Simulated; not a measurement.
# Si7Ge: the cost of one run

Program: an electronic-structure code. Level of theory: DFT PBE, scalar-relativistic, plane waves, PAW. These are calculated values, not measurements.

### Step 1. The system as given

The structure is cubic, space group P-43m (No. 215). The conventional cell has a = 5.465 Å, b = 5.465 Å, c = 5.465 Å, α = 90.00°, β = 90.00°, γ = 90.00°. Si (site symmetry 3m) has 3 Si at 2.36 Å and 1 Ge at 2.39 Å in its first shell of neighbours. Si (site symmetry -42m) has 4 Si at 2.36 Å in its first shell of neighbours. Ge (site symmetry -43m) has 4 Si at 2.39 Å in its first shell of neighbours.

Coordinates:

```cif
data_structure
_symmetry_space_group_name_H-M 'P 1'
_symmetry_Int_Tables_number 1
_cell_length_a 10.9308
_cell_length_b 10.9308
_cell_length_c 10.9308
_cell_angle_alpha 90.000
_cell_angle_beta 90.000
_cell_angle_gamma 90.000
_cell_volume 1306.03
loop_
_atom_site_label
_atom_site_type_symbol
_atom_site_fract_x
_atom_site_fract_y
_atom_site_fract_z
_atom_site_occupancy
Si1 Si 0.12631 0.12631 0.12631 1
Si2 Si 0.12631 0.12631 0.62631 1
Si3 Si 0.12631 0.62631 0.12631 1
Si4 Si 0.12631 0.62631 0.62631 1
Si5 Si 0.62631 0.12631 0.12631 1
Si6 Si 0.62631 0.12631 0.62631 1
Si7 Si 0.62631 0.62631 0.12631 1
Si8 Si 0.62631 0.62631 0.62631 1
Si9 Si 0.00000 0.25000 0.25000 1
Si10 Si 0.00000 0.25000 0.75000 1
Si11 Si 0.00000 0.75000 0.25000 1
Si12 Si 0.00000 0.75000 0.75000 1
Si13 Si 0.50000 0.25000 0.25000 1
Si14 Si 0.50000 0.25000 0.75000 1
Si15 Si 0.50000 0.75000 0.25000 1
Si16 Si 0.50000 0.75000 0.75000 1
Si17 Si 0.25000 0.25000 0.00000 1
Si18 Si 0.25000 0.25000 0.50000 1
Si19 Si 0.25000 0.75000 0.00000 1
Si20 Si 0.25000 0.75000 0.50000 1
Si21 Si 0.75000 0.25000 0.00000 1
Si22 Si 0.75000 0.25000 0.50000 1
Si23 Si 0.75000 0.75000 0.00000 1
Si24 Si 0.75000 0.75000 0.50000 1
Si25 Si 0.25000 0.00000 0.25000 1
Si26 Si 0.25000 0.00000 0.75000 1
Si27 Si 0.25000 0.50000 0.25000 1
Si28 Si 0.25000 0.50000 0.75000 1
Si29 Si 0.75000 0.00000 0.25000 1
Si30 Si 0.75000 0.00000 0.75000 1
Si31 Si 0.75000 0.50000 0.25000 1
Si32 Si 0.75000 0.50000 0.75000 1
Si33 Si 0.37369 0.12631 0.37369 1
Si34 Si 0.37369 0.12631 0.87369 1
Si35 Si 0.37369 0.62631 0.37369 1
Si36 Si 0.37369 0.62631 0.87369 1
Si37 Si 0.87369 0.12631 0.37369 1
Si38 Si 0.87369 0.12631 0.87369 1
Si39 Si 0.87369 0.62631 0.37369 1
Si40 Si 0.87369 0.62631 0.87369 1
Si41 Si 0.37369 0.37369 0.12631 1
Si42 Si 0.37369 0.37369 0.62631 1
Si43 Si 0.37369 0.87369 0.12631 1
Si44 Si 0.37369 0.87369 0.62631 1
Si45 Si 0.87369 0.37369 0.12631 1
Si46 Si 0.87369 0.37369 0.62631 1
Si47 Si 0.87369 0.87369 0.12631 1
Si48 Si 0.87369 0.87369 0.62631 1
Si49 Si 0.12631 0.37369 0.37369 1
Si50 Si 0.12631 0.37369 0.87369 1
Si51 Si 0.12631 0.87369 0.37369 1
Si52 Si 0.12631 0.87369 0.87369 1
Si53 Si 0.62631 0.37369 0.37369 1
Si54 Si 0.62631 0.37369 0.87369 1
Si55 Si 0.62631 0.87369 0.37369 1
Si56 Si 0.62631 0.87369 0.87369 1
Ge1 Ge 0.00000 0.00000 0.00000 1
Ge2 Ge 0.00000 0.00000 0.50000 1
Ge3 Ge 0.00000 0.50000 0.00000 1
Ge4 Ge 0.00000 0.50000 0.50000 1
Ge5 Ge 0.50000 0.00000 0.00000 1
Ge6 Ge 0.50000 0.00000 0.50000 1
Ge7 Ge 0.50000 0.50000 0.00000 1
Ge8 Ge 0.50000 0.50000 0.50000 1
```

The runs take a perfect supercell of 64 atoms; the defect goes to fractional position (0.000, 0.000, 0.000).

### Step 2. The perfect supercell

File input.yaml:

```yaml
crystal:
  lattice:
    - [10.93079, 0.0, 0.0]
    - [0.0, 10.93079, 0.0]
    - [0.0, 0.0, 10.93079]
  atoms:
    - { symbol: Si, position: [0.126308, 0.126308, 0.126308] }
    - { symbol: Si, position: [0.126308, 0.126308, 0.626308] }
    - { symbol: Si, position: [0.126308, 0.626308, 0.126308] }
    - { symbol: Si, position: [0.126308, 0.626308, 0.626308] }
    - { symbol: Si, position: [0.626308, 0.126308, 0.126308] }
    - { symbol: Si, position: [0.626308, 0.126308, 0.626308] }
    - { symbol: Si, position: [0.626308, 0.626308, 0.126308] }
    - { symbol: Si, position: [0.626308, 0.626308, 0.626308] }
    - { symbol: Si, position: [0.0, 0.25, 0.25] }
    - { symbol: Si, position: [0.0, 0.25, 0.75] }
    - { symbol: Si, position: [0.0, 0.75, 0.25] }
    - { symbol: Si, position: [0.0, 0.75, 0.75] }
    - { symbol: Si, position: [0.5, 0.25, 0.25] }
    - { symbol: Si, position: [0.5, 0.25, 0.75] }
    - { symbol: Si, position: [0.5, 0.75, 0.25] }
    - { symbol: Si, position: [0.5, 0.75, 0.75] }
    - { symbol: Si, position: [0.25, 0.25, 0.0] }
    - { symbol: Si, position: [0.25, 0.25, 0.5] }
    - { symbol: Si, position: [0.25, 0.75, 0.0] }
    - { symbol: Si, position: [0.25, 0.75, 0.5] }
    - { symbol: Si, position: [0.75, 0.25, 0.0] }
    - { symbol: Si, position: [0.75, 0.25, 0.5] }
    - { symbol: Si, position: [0.75, 0.75, 0.0] }
    - { symbol: Si, position: [0.75, 0.75, 0.5] }
    - { symbol: Si, position: [0.25, 0.0, 0.25] }
    - { symbol: Si, position: [0.25, 0.0, 0.75] }
    - { symbol: Si, position: [0.25, 0.5, 0.25] }
    - { symbol: Si, position: [0.25, 0.5, 0.75] }
    - { symbol: Si, position: [0.75, 0.0, 0.25] }
    - { symbol: Si, position: [0.75, 0.0, 0.75] }
    - { symbol: Si, position: [0.75, 0.5, 0.25] }
    - { symbol: Si, position: [0.75, 0.5, 0.75] }
    - { symbol: Si, position: [0.373692, 0.126308, 0.373692] }
    - { symbol: Si, position: [0.373692, 0.126308, 0.873692] }
    - { symbol: Si, position: [0.373692, 0.626308, 0.373692] }
    - { symbol: Si, position: [0.373692, 0.626308, 0.873692] }
    - { symbol: Si, position: [0.873692, 0.126308, 0.373692] }
    - { symbol: Si, position: [0.873692, 0.126308, 0.873692] }
    - { symbol: Si, position: [0.873692, 0.626308, 0.373692] }
    - { symbol: Si, position: [0.873692, 0.626308, 0.873692] }
    - { symbol: Si, position: [0.373692, 0.373692, 0.126308] }
    - { symbol: Si, position: [0.373692, 0.373692, 0.626308] }
    - { symbol: Si, position: [0.373692, 0.873692, 0.126308] }
    - { symbol: Si, position: [0.373692, 0.873692, 0.626308] }
    - { symbol: Si, position: [0.873692, 0.373692, 0.126308] }
    - { symbol: Si, position: [0.873692, 0.373692, 0.626308] }
    - { symbol: Si, position: [0.873692, 0.873692, 0.126308] }
    - { symbol: Si, position: [0.873692, 0.873692, 0.626308] }
    - { symbol: Si, position: [0.126308, 0.373692, 0.373692] }
    - { symbol: Si, position: [0.126308, 0.373692, 0.873692] }
    - { symbol: Si, position: [0.126308, 0.873692, 0.373692] }
    - { symbol: Si, position: [0.126308, 0.873692, 0.873692] }
    - { symbol: Si, position: [0.626308, 0.373692, 0.373692] }
    - { symbol: Si, position: [0.626308, 0.373692, 0.873692] }
    - { symbol: Si, position: [0.626308, 0.873692, 0.373692] }
    - { symbol: Si, position: [0.626308, 0.873692, 0.873692] }
    - { symbol: Ge, position: [0.0, 0.0, 0.0] }
    - { symbol: Ge, position: [0.0, 0.0, 0.5] }
    - { symbol: Ge, position: [0.0, 0.5, 0.0] }
    - { symbol: Ge, position: [0.0, 0.5, 0.5] }
    - { symbol: Ge, position: [0.5, 0.0, 0.0] }
    - { symbol: Ge, position: [0.5, 0.0, 0.5] }
    - { symbol: Ge, position: [0.5, 0.5, 0.0] }
    - { symbol: Ge, position: [0.5, 0.5, 0.5] }
basis:
  ecutwfc: 420
  fft_grid_basis: typed
kpoints:
  mp_grid: { grid: [1, 1, 1] }
hamiltonian:
  xc: pbe
  pseudopotentials: { kind: paw }
scf:
  occupations: { method: gaussian, width: 0.05 }
output:
  forces: true
  stress: false
  eigenvalues: true
  bader: false
  write_density: true
  volumetric_format: npy
```

Run with:

```bash
> dft run input.yaml --threads 8 --pin off --max-ram 16384MiB --backend cpu --events-out ev --progress --plain --runs-dir out
```

Q: Estimate wall time and peak memory on 8 threads of AMD EPYC 7R43 (Zen 3), shared host.

About 3.6 s, with a peak of 1.3 GiB.
